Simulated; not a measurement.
# ClH₉Si₃Sn: one molecule under many settings, part 2 of 2

Gaussian basis; the settings change from run to run.

### 8 B3LYP5/def2-SVP

in.yaml reads:

```yaml
crystal:
  periodic: [false, false, false]
  atoms:
    - {symbol: Si, position_ang: [-2.315528, 0.946582, 0.084891]}
    - {symbol: Sn, position_ang: [0.164731, 0.341597, -0.193341]}
    - {symbol: Si, position_ang: [1.482442, 0.193521, 2.005965]}
    - {symbol: Si, position_ang: [0.624189, -1.571420, -1.843927]}
    - {symbol: Cl, position_ang: [1.084115, 2.240348, -1.269489]}
    - {symbol: H, position_ang: [-2.437978, 2.171365, 0.915650]}
    - {symbol: H, position_ang: [-3.021019, -0.177033, 0.758190]}
    - {symbol: H, position_ang: [-2.923780, 1.178988, -1.249737]}
    - {symbol: H, position_ang: [2.927111, 0.019182, 1.709701]}
    - {symbol: H, position_ang: [1.275079, 1.434367, 2.794970]}
    - {symbol: H, position_ang: [0.996530, -0.974398, 2.789199]}
    - {symbol: H, position_ang: [0.105239, -2.844171, -1.274392]}
    - {symbol: H, position_ang: [2.087215, -1.693719, -2.067075]}
    - {symbol: H, position_ang: [-0.061448, -1.294308, -3.131706]}
basis:
  gaussian: {orbitals: def2-SVP}
hamiltonian: {xc: {name: B3LYP5}}
output: {forces: true}
```

Launch:

```
> dft run in.yaml --threads 4 --pin off --events-out ev --progress --plain --max-ram 11315MiB
```

The log of the run:

```text
Functional definition: B3LYP5
  name "B3LYP5"
  cite "Stephens, Devlin, Chabalowski & Frisch, J. Phys. Chem. 98, 11623 (1994) doi:10.1021/j100096a001"
  cite "Becke, Phys. Rev. A 38, 3098 (1988) doi:10.1103/PhysRevA.38.3098"
  cite "Lee, Yang & Parr, Phys. Rev. B 37, 785 (1988) doi:10.1103/PhysRevB.37.785"
  cite "Vosko, Wilk & Nusair, Can. J. Phys. 58, 1200 (1980) doi:10.1139/p80-159"
  parameter a0 = 0.2
  parameter ax = 0.72
  parameter ac = 0.81
  exchange = (1 - a0 - ax)*slater_x + ax*b88_x + a0*exact_x
  correlation = (1 - ac)*vwn5_c + ac*lyp_c
1460 factors; integrals over basis functions are off by at most 1.2e-3 eV
mean field evaluation 1: about -42117.0060 eV, gradient 1.9e1 eV
mean field evaluation 2: about -42116.9780 eV, gradient 2.1e1 eV
mean field evaluation 4: about -42118.3265 eV, gradient 7.8e-1 eV
mean field evaluation 8: about -42118.3761 eV, gradient 7.0e-2 eV
mean field -42118.37613990 eV, -1547.8217742805 hartree, gradient 4.7e-5 eV, S^2 0.000000; 0 other end points of the search recorded, 0 dependent functions left out
the calculation of the forces begins
reference -42118.37649386 eV, -1547.8217872884 hartree; 45, 45 occupied and 98, 98 virtual orbitals, 1460 factors
Total energy: -42118.37649386 eV, -1547.8217872884 hartree
Atom 0 at    -2.315528     0.946582     0.084891 Å, force    -0.112632     0.002669     0.023951 eV/Å
Atom 1 at     0.164731     0.341597    -0.193341 Å, force    -0.138312    -0.285487     0.161717 eV/Å
Atom 2 at     1.482442     0.193521     2.005965 Å, force     0.043675    -0.027891     0.102849 eV/Å
Atom 3 at     0.624189    -1.571420    -1.843927 Å, force     0.008096    -0.100637    -0.055420 eV/Å
Atom 4 at     1.084115     2.240348    -1.269489 Å, force     0.248980     0.514413    -0.291560 eV/Å
Atom 5 at    -2.437978     2.171365     0.915650 Å, force    -0.033349     0.096409     0.062396 eV/Å
Atom 6 at    -3.021019    -0.177033     0.758190 Å, force    -0.082037    -0.074012     0.052198 eV/Å
Atom 7 at    -2.923780     1.178988    -1.249737 Å, force    -0.068406     0.024187    -0.095038 eV/Å
Atom 8 at     2.927111     0.019182     1.709701 Å, force     0.118998    -0.012762    -0.000114 eV/Å
Atom 9 at     1.275079     1.434367     2.794970 Å, force    -0.001091     0.090109     0.078729 eV/Å
Atom 10 at     0.996530    -0.974398     2.789199 Å, force    -0.018714    -0.086401     0.084349 eV/Å
Atom 11 at     0.105239    -2.844171    -1.274392 Å, force    -0.032323    -0.116061     0.020444 eV/Å
Atom 12 at     2.087215    -1.693719    -2.067075 Å, force     0.111488    -0.027113    -0.033383 eV/Å
Atom 13 at    -0.061448    -1.294308    -3.131706 Å, force    -0.044372     0.002577    -0.111118 eV/Å
Dipole moment:    -0.195810    -0.403558     0.228423 e Å
```

Wall time 8.5 s (4 threads of Intel Xeon Platinum 8259CL at 2.50GHz, shared host).

Largest force 0.642 eV/Å, dipole 2.42 D.

### 9 rPW86-PBE/x2c-TZVPPall

This run has charge +1, multiplicity 2.

in.yaml: that of step 8 with these lines changed.

```diff
@@ -18,4 +18,6 @@
 basis:
-  gaussian: {orbitals: def2-SVP}
-hamiltonian: {xc: {name: B3LYP5}}
+  gaussian: {orbitals: x2c-TZVPPall}
+total_charge: 1
+magnetization: {spin_polarized: true, initial_magnetization: 1}
+hamiltonian: {xc: {name: rPW86-PBE}}
 output: {forces: true}
```

The command is unchanged.

The log of the run:

```text
Functional definition: rPW86-PBE
  name "rPW86-PBE"
  cite "Murray, Lee & Langreth, J. Chem. Theory Comput. 5, 2754 (2009) doi:10.1021/ct900365q"
  cite "Perdew, Burke & Ernzerhof, Phys. Rev. Lett. 77, 3865 (1996) doi:10.1103/PhysRevLett.77.3865"
  parent pbe
  exchange = rpw86_x
  correlation = pbe_c
2302 factors; their error is unknown
mean field evaluation 1: about -204532.6724 eV, gradient 2.6e1 eV
mean field evaluation 2: about -204522.1862 eV, gradient 5.0e1 eV
mean field evaluation 4: about -204536.1477 eV, gradient 1.0e1 eV
mean field evaluation 8: about -204536.6867 eV, gradient 3.9e0 eV
mean field evaluation 16: about -204536.8085 eV, gradient 6.7e-2 eV
mean field evaluation 32: about -204536.7603 eV, gradient 1.2e-6 eV
mean field evaluation 64: about -204536.7547 eV, gradient 3.6e-1 eV
mean field evaluation 96: about -204536.6251 eV, gradient 3.9e0 eV
mean field -204536.76122044 eV, -7516.5873348548 hartree, gradient 3.6e-6 eV, S^2 0.752409; 12 other end points of the search recorded, 0 dependent functions left out
the calculation of the forces begins
reference -204536.76138648 eV, -7516.5873409567 hartree; 59, 58 occupied and 295, 296 virtual orbitals, 2302 factors
Total energy: -204536.76138648 eV, -7516.5873409567 hartree
Relativity: scalar
Atom 0 at    -2.315528     0.946582     0.084891 Å, force    -1.167345     0.502112     0.618929 eV/Å
Atom 1 at     0.164731     0.341597    -0.193341 Å, force    -0.599122     0.088282    -0.997860 eV/Å
Atom 2 at     1.482442     0.193521     2.005965 Å, force     1.140245    -0.134070     1.899098 eV/Å
Atom 3 at     0.624189    -1.571420    -1.843927 Å, force     0.693731    -1.093079    -0.601240 eV/Å
Atom 4 at     1.084115     2.240348    -1.269489 Å, force     0.135976     0.178356    -0.029113 eV/Å
Atom 5 at    -2.437978     2.171365     0.915650 Å, force     0.110006    -0.006974    -0.018791 eV/Å
Atom 6 at    -3.021019    -0.177033     0.758190 Å, force     0.219258    -0.115742    -0.004139 eV/Å
Atom 7 at    -2.923780     1.178988    -1.249737 Å, force     0.290278    -0.053575    -0.199119 eV/Å
Atom 8 at     2.927111     0.019182     1.709701 Å, force    -0.085212     0.011283    -0.384189 eV/Å
Atom 9 at     1.275079     1.434367     2.794970 Å, force    -0.232288     0.136982    -0.290050 eV/Å
Atom 10 at     0.996530    -0.974398     2.789199 Å, force    -0.274184    -0.067032    -0.329558 eV/Å
Atom 11 at     0.105239    -2.844171    -1.274392 Å, force    -0.077371     0.139088     0.190715 eV/Å
Atom 12 at     2.087215    -1.693719    -2.067075 Å, force    -0.008929     0.095627     0.059699 eV/Å
Atom 13 at    -0.061448    -1.294308    -3.131706 Å, force    -0.145044     0.318743     0.085616 eV/Å
Dipole moment:    -0.060758    -0.410128     0.437127 e Å
```

It took 2.5 min on 4 threads of Intel Xeon Platinum 8259CL at 2.50GHz, shared host; peak memory 2.2 GiB.

Largest force 2.219 eV/Å, ⟨S²⟩ 0.752.

### 10 All runs side by side

```
                 level  charge  multiplicity              geometry  functions  energy (eV)     time
  PBE0-DH/x2c-TZVPPall      -1             2               relaxed        354  -204437.161     63 s
          HF/def2-TZVP       0             1               relaxed        252   -42041.313    5.5 s
           RPBE/STO-3G       0             1                scaled         72  -198209.776    3.1 s
     B97M-V/def2-TZVPD       0             1               relaxed        312   -42127.034     24 s
       PBE0/def2-TZVPD       0             1  scaled, point charge        312   -42120.119     19 s
        MP2/def2-TZVPD       0             1                shaken        312   -42061.709  2.8 min
       B3LYP5/def2-SVP       0             1               relaxed        143   -42118.376    8.5 s
rPW86-PBE/x2c-TZVPPall       1             2               relaxed        354  -204536.761  2.5 min
```

### 11 Outcome

The summary covers parts 1 to 2.

```
                                         quantity                    value
                                             runs                        8
                                         quickest       RPBE/STO-3G, 3.1 s
                                          slowest  MP2/def2-TZVPD, 2.8 min
spread of total energies, same state and geometry                  85.7 eV
```

In words: Run time spans a factor of 54, from RPBE/STO-3G to MP2/def2-TZVPD. The jobs differ in tasks and options as well as level. The totals spread over 86 eV; they can't be compared across methods or bases. At the PBE0-D4/def2-TZVP geometry and in the same state, runs without warnings or point charges leave forces up to 0.64 eV/Å (B3LYP5/def2-SVP), against 13.8 eV/Å where the atoms were moved.
